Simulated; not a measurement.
# BiPd: stress in a strained cell, part 2 of 2

BiPd is deformed so: equal xy, yz and zx engineering shear strains of +1 %. What stress and forces result, by LAPW, PAW and all-electron datasets made for the crystal?

DFT PBEsol; a database cell (COD). «Crystal datasets» are all-electron PAW datasets made for this crystal. The steps go on from the part before.

### 5 Datasets made for this crystal

input.yaml

```yaml
crystal:
  lattice:
    - [4.2300011007, 0.0211500055, 0.0211500055]
    - [-2.0966841083, 3.6527134086, 0.0077414393]
    - [0.02845, 0.02845, 5.69]
  atoms:
    - { symbol: Bi, position: [0.3333333333, 0.6666666667, 0.25] }
    - { symbol: Bi, position: [0.6666666667, 0.3333333333, 0.75] }
    - { symbol: Pd, position: [0.0, 0.0, 0.0] }
    - { symbol: Pd, position: [0.0, 0.0, 0.5] }
kpoints:
  mp_grid: { grid: [9, 9, 6] }
scf:
  occupations: { method: fermi_dirac, width: 0.03 }
hamiltonian:
  xc: pbesol
  pseudopotentials: { kind: all_electron, datasets: crystal }
output:
  forces: true
  stress: true
  eigenvalues: true
  efg: { contact_densities: true }
```

The run is started by

```bash
dft run input.yaml --threads 1 --pin off --max-ram 4096MiB --backend cpu --events-out ev --progress --plain --runs-dir out
```

The log of the run:

```text
hamiltonian.pseudopotentials.datasets: crystal makes datasets for this crystal and solves the spheres of its atoms anew in each pass: cutoff 260.0 eV, the density's 1040.0 eV; for an error of 0.50 meV an atom under PBE, 2.0 meV for the cell; an energy difference from a run of another recipe may be off by several times the error for the cell, under r2SCAN by more, where some 0.1 meV an atom stays at smaller errors; Pd in spheres of 1.376 Å, 10 of its electrons in bands, 8 on its site; Bi in spheres of 1.376 Å, 15 of its electrons in bands; only band paths and densities of states list, in semicore columns, the levels of the semicore shells that are solved separately: 4s of Pd, 4p of Pd
band count auto-derived: 31 (N_el = 50.0; filled up to band 25; 30 by the electrons, moments and atoms)
Pd, Bi: output.efg is read without spin–orbit coupling, which moves field gradients at and beside such atoms by some per cent and up to a factor of two; PAW files take it under magnetization.noncollinear and magnetization.spin_orbit
Engine: dft
Pseudopotentials: kind: all_electron
Pseudopotential: Bi, paw, valence charge 15, recommended cutoff 260 eV (normal), Koelling and Harmon's equation, gaussian nucleus
Pseudopotential: Pd, paw, valence charge 18, recommended cutoff 260 eV (normal), Koelling and Harmon's equation, gaussian nucleus
Functional definition: PBEsol
  exchange = pbesol_x
  correlation = pbesol_c
Crystal: 4 atoms, lattice volume = 88.164 Å³
Basis set: ecut = 260 eV, 865 PW (Γ), exchange–correlation on 48×48×60 points (8 copies of the dense FFT grid, shifted against one another)
Bands: 31, of which v1, the nominal top of the filled ones, is band 25 counted from 1 (24 counted from 0)
Symmetry: 2 space group operations
Space group: P-1 (ITA 2), of the structure as read, at distance tolerance 4.5e-5 Å
k-points: 244 of 486
Non-local potential: Bi, projectors of the file, l = 0: 1, l = 1: 1, l = 2: 2
Non-local potential: Pd, projectors of the file, l = 0: 1, l = 1: 1, l = 2: 2
PAW form: soft (Blöchl's): semilocal exchange-correlation on the pseudo side does not see the compensation charge
PAW one-centre angular grid: Bi, 590 points (default); XC on its mesh's 1809 points in the sphere
PAW one-centre angular grid: Pd, 590 points (default); XC on its mesh's 1877 points in the sphere
Initial density: superposition of atomic densities (neutral atoms: chi_scale 0, normalization atom)
Initial wavefunctions: pseudopotential atomic-orbital guess
Functional: x = pbesol(κ = 0.804, μ = 0.12345679012345678), c = pbesol(β = 0.046)
iter 1 solved again at ethr=2.22e-3 eV; its pass at ethr=1.00e-1 eV (dr2=1.11e0 eV) is discarded
SCF iter   1: F=—  HF=-1445585.495452 eV  |F-HF|=—  |Δ(HF+E_count)|=         —  Δρ=3.86e-2  dr2=1.17e0  ethr=2.22e-3  ⟨swp⟩=4.3  Hψ=40542  notcnv=0
preconditioner: auto → Kerker (q_TF=auto, 2.482 Å⁻¹)  [metal: Δε(μ)=0.004 eV  Ē_g=15.023 eV  σ=0.030 eV  W_gap=0.03  n_scr=22 (ndim 8)  ℏωp=28.0 eV  f_vac=0.000  D(μ)=2.81/eV (n_scr^D=22)]
SCF iter   2: F=—  HF=-1445585.324732 eV  |F-HF|=—  |Δ(HF+E_count)|=   1.71e-1  Δρ=1.69e-2  dr2=2.97e-1  ethr=2.22e-3  ⟨swp⟩=2.1  Hψ=15147  notcnv=0  defer=3
SCF iter   3: F=—  HF=-1445585.219686 eV  |F-HF|=—  |Δ(HF+E_count)|=   1.05e-1  Δρ=7.45e-3  dr2=5.61e-2  ethr=5.94e-4  ⟨swp⟩=3.2  Hψ=15906  notcnv=0  defer=25
SCF iter   4: F=—  HF=-1445585.200684 eV  |F-HF|=—  |Δ(HF+E_count)|=   1.90e-2  Δρ=3.83e-3  dr2=2.88e-2  ethr=1.12e-4  ⟨swp⟩=3.3  Hψ=21413  notcnv=0  defer=37
iter 5 solved again at ethr=2.85e-6 eV; its pass at ethr=5.76e-5 eV (dr2=1.42e-3 eV) is discarded
SCF iter   5: F=—  HF=-1445585.199244 eV  |F-HF|=—  |Δ(HF+E_count)|=   1.44e-3  Δρ=1.06e-3  dr2=1.30e-3  ethr=2.85e-6  ⟨swp⟩=2.7  Hψ=33088  notcnv=0  defer=28
eigensolver tolerance schedule: the retry pair's looser diagonalisation over-reported the residual by 0.09 of it (diagonalisation noise at 0.10 of the residual, at the tolerance the schedule requests for it); recorded, not acted on — ethr = c·dr2/N_el stays at c = 1.0e-1
SCF iter   6: F=—  HF=-1445585.199534 eV  |F-HF|=—  |Δ(HF+E_count)|=   2.90e-4  Δρ=1.63e-3  dr2=2.48e-3  ethr=2.60e-6  ⟨swp⟩=3.1  Hψ=16730  notcnv=0  defer=24
SCF iter   7: F=—  HF=-1445585.199220 eV  |F-HF|=—  |Δ(HF+E_count)|=   3.14e-4  Δρ=3.24e-4  dr2=1.20e-4  ethr=2.60e-6  ⟨swp⟩=2.8  Hψ=14342  notcnv=0  defer=18
SCF iter   8: F=—  HF=-1445585.199213 eV  |F-HF|=—  |Δ(HF+E_count)|=   6.83e-6  Δρ=1.37e-4  dr2=2.49e-5  ethr=2.41e-7  ⟨swp⟩=3.1  Hψ=16907  notcnv=0  defer=16
SCF iter   9: F=—  HF=-1445585.199212 eV  |F-HF|=—  |Δ(HF+E_count)|=   7.84e-7  Δρ=9.93e-5  dr2=1.24e-5  ethr=4.97e-8  ⟨swp⟩=2.7  Hψ=14095  notcnv=0  defer=9
SCF iter  10: F=—  HF=-1445585.199211 eV  |F-HF|=—  |Δ(HF+E_count)|=   1.35e-6  Δρ=4.33e-5  dr2=2.43e-6  ethr=2.48e-8  ⟨swp⟩=3.0  Hψ=16711  notcnv=0  defer=10
SCF iter  11: F=—  HF=-1445585.199210 eV  |F-HF|=—  |Δ(HF+E_count)|=   4.26e-7  Δρ=1.95e-5  dr2=5.02e-7  ethr=4.86e-9  ⟨swp⟩=2.1  Hψ=13791  notcnv=0  defer=14
SCF iter  12: F=-1445585.199210 eV  HF=-1445585.199210 eV  |F-HF|=1.40e-8  |Δ(HF+E_count)|=   9.17e-8  Δρ=2.87e-6  dr2=1.15e-8  ethr=1.00e-9  ⟨swp⟩=3.0  Hψ=14697  notcnv=0  defer=10
SCF 1 converged in 12 iterations: F = -1445585.199216 eV  dr2 = 1.15e-8
  Residual-converged pass: ⟨swp⟩=3.8  Hψ=17930  notcnv=0  max |occ|·‖R‖ = 6.7e-6 eV (tolerance 6.7e-6 eV)  dr2=1.00e-8  dr2_onsite=9.89e-9  max |Δocc| = 1.6e-9
SCF converged after 12 iterations
Free energy (F): -1445585.199216 eV
Harris-Foulkes:  -1445585.199216 eV  (|F-HF|=1.40e-8)
Internal energy: -1445585.190401 eV  (E = F + TS)
E sigma→0 (E₀):  -1445585.194808 eV
Entropy (-TS):   -0.008815 eV (-2.204 meV/atom)
Past the cutoff: the bands carry plane waves up to 1.75 times it, of which those up to 1.5 times it add -0.000359 eV an atom, each by itself; the spheres take 0.000586 eV an atom off the energy for waves past 1.75 times it
By the cutoff:   a pressure is off by up to 0.009 GPa (1.2 times the spheres' own share and the shells' term, over an atom's volume, and 0.004 GPa: a bound that held against runs at twice the plane waves)
Past the cutoffs: a stress includes 0.0012 GPa for waves and charges beyond them, in addition to the slope of what the spheres take
In the spheres:  the bands' charges fall short by 1.1e-7 e at most (sound up to 1e-3), those of shells solved beside the bands by 4.6e-7 e (sound up to 5e-4)
Fermi energy:    18.406246 eV
--- Per-component energies (eV) ---
  The terms above E_closure are by the made datasets' own strengths, without shells solved beside the bands.
--- Forces (eV/Å), atoms counted from 1 ---
  atom   1  Bi     0.06185665    -0.00138455    -0.00234316
  atom   2  Bi    -0.06185665     0.00138455     0.00234316
  atom   3  Pd     0.00000000     0.00000000     0.00000000
  atom   4  Pd     0.00000000     0.00000000     0.00000000
  max |Σ_I F_I| component: 0.00e0 eV/Å
--- Stress (GPa, compression-positive) ---
        0.513847      -0.300884      -0.400192
       -0.300884       0.503325      -0.398850
       -0.400192      -0.398850      -0.360447
  P = ⅓ Tr σ = 0.2189 GPa (2.189 kbar)
  It holds what live shells' own plane waves past their cutoff add
--- PAW observables at the nuclei: V_zz in 10²¹ V/m², potentials from the cell's mean, atoms counted from 1 ---
  atom   1  Bi V_zz =    +8.166796   η = 0.0470   by run symmetry: allowed
            electrostatic potential = -17832.536032 V   contact ρ = 17870914.576250 e/Å³
  atom   2  Bi V_zz =    +8.166796   η = 0.0470   by run symmetry: allowed
            electrostatic potential = -17832.536032 V   contact ρ = 17870914.576250 e/Å³
  atom   3  Pd V_zz =    -5.136008   η = 0.0595   by run symmetry: allowed
            electrostatic potential = -7250.347588 V   contact ρ = 864344.403437 e/Å³
  atom   4  Pd V_zz =    -5.129825   η = 0.0290   by run symmetry: allowed
            electrostatic potential = -7250.348025 V   contact ρ = 864344.437699 e/Å³
--- Band table (eV; the first three rows and the last of 244) ---
  k-point 0: bands = ["-4.4098", "-4.4073", "-4.3680", "-4.3674", "-4.3627", "-4.3588", "-4.3582", "-4.3475", "-4.3269", "-4.3258", "5.5526", "8.2167", "12.7811", "13.6909", "13.6921", "14.1180", "14.9636", "14.9875", "15.5075", "15.5173", "16.3526", "16.3539", "18.4462", "19.2736", "19.3321", "21.3307", "21.4859", "21.5693"]
  k-point 1: bands = ["-4.4065", "-4.4043", "-4.3700", "-4.3697", "-4.3615", "-4.3570", "-4.3567", "-4.3483", "-4.3297", "-4.3285", "5.6693", "7.9034", "13.2155", "13.7871", "13.7881", "14.2483", "15.0299", "15.0532", "15.3610", "15.3695", "16.1780", "16.1817", "18.1127", "19.5547", "19.6097", "20.1828", "21.5001", "21.5339"]
  k-point 2: bands = ["-4.3977", "-4.3963", "-4.3763", "-4.3761", "-4.3584", "-4.3525", "-4.3523", "-4.3501", "-4.3370", "-4.3354", "6.0121", "7.2367", "14.0622", "14.0653", "14.1449", "14.5704", "14.9685", "14.9739", "15.2186", "15.2397", "15.8364", "15.8484", "17.5379", "18.6597", "20.1680", "20.2173", "21.2587", "21.2961"]
  k-point 243: bands = ["-4.4101", "-4.3936", "-4.3843", "-4.3661", "-4.3519", "-4.3485", "-4.3410", "-4.3328", "-4.3286", "-4.3238", "6.9049", "7.6142", "12.9899", "13.7791", "14.0862", "14.2933", "14.8838", "15.1923", "15.5596", "15.7452", "15.8384", "16.0512", "16.2945", "16.8972", "17.1727", "18.4567", "20.1087", "20.9263"]
```

Run time: 58 s. Hardware: 1 thread of Intel Xeon 6975P-C (Granite Rapids), shared host; peak memory 1.7 GiB.

This run gives: pressure 0.22 GPa; no gap; largest force 0.062 eV/Å; Vzz Bi1 8.17 (η = 0.05), Pd3 -5.14 (η = 0.06), Pd4 -5.13 (η = 0.03) (10²¹ V/m²).

### 6 Stress and forces compared

Stress (GPa, compression positive):

```tsv
method	xx	yy	zz	yz	xz	xy
LAPW	0.51	0.50	-0.36	-0.40	-0.40	-0.30
PAW	0.51	0.50	-0.36	-0.40	-0.40	-0.30
crystal datasets	0.51	0.50	-0.36	-0.40	-0.40	-0.30
```

Forces (eV/Å):

```tsv
atom	LAPW x	LAPW y	LAPW z	PAW x	PAW y	PAW z	crystal datasets x	crystal datasets y	crystal datasets z
Bi1	0.062	-0.001	-0.002	0.062	-0.001	-0.002	0.062	-0.001	-0.002
Bi2	-0.062	0.001	0.002	-0.062	0.001	0.002	-0.062	0.001	0.002
Pd3	0.000	0.000	0.000	0.000	0.000	0.000	0.000	0.000	0.000
Pd4	0.000	0.000	0.000	0.000	0.000	0.000	0.000	0.000	0.000
```

| method | pressure (GPa) | largest force (eV/Å) | Vzz Bi1 (10²¹ V/m²) | Vzz Pd3 (10²¹ V/m²) | Vzz Pd4 (10²¹ V/m²) | SCF cycles, by the record's count |
| --- | --- | --- | --- | --- | --- | --- |
| LAPW | 0.22 | 0.062 | – | – | – | 8 |
| PAW | 0.21 | 0.062 | 8.10 | -5.24 | -5.24 | 6 |
| crystal datasets | 0.22 | 0.062 | 8.17 | -5.14 | -5.13 | 12 |

### 7 What came out

What follows sums up all 2 parts.

| quantity | value |
| --- | --- |
| pressure | LAPW 0.22, PAW 0.21, crystal datasets 0.22 GPa |
| largest shear or deviatoric stress (LAPW) | 0.58 GPa |

What this shows: The largest part of the stress beyond the pressure is 0.58 GPa in size, in the zz component; the atoms are carried along and not relaxed. No run of the undeformed cell stands beside it, so pressure and stress hold what the given cell had before the change, as far as its symmetry allows. PAW: stress within 0.01 GPa of LAPW, forces within 1 meV/Å. Crystal datasets: stress within 0.01 GPa of LAPW, forces within 1 meV/Å. Spin-orbit coupling is left out, though the cell holds Bi; in elements this heavy it can shift bands and gaps by tenths of an eV.
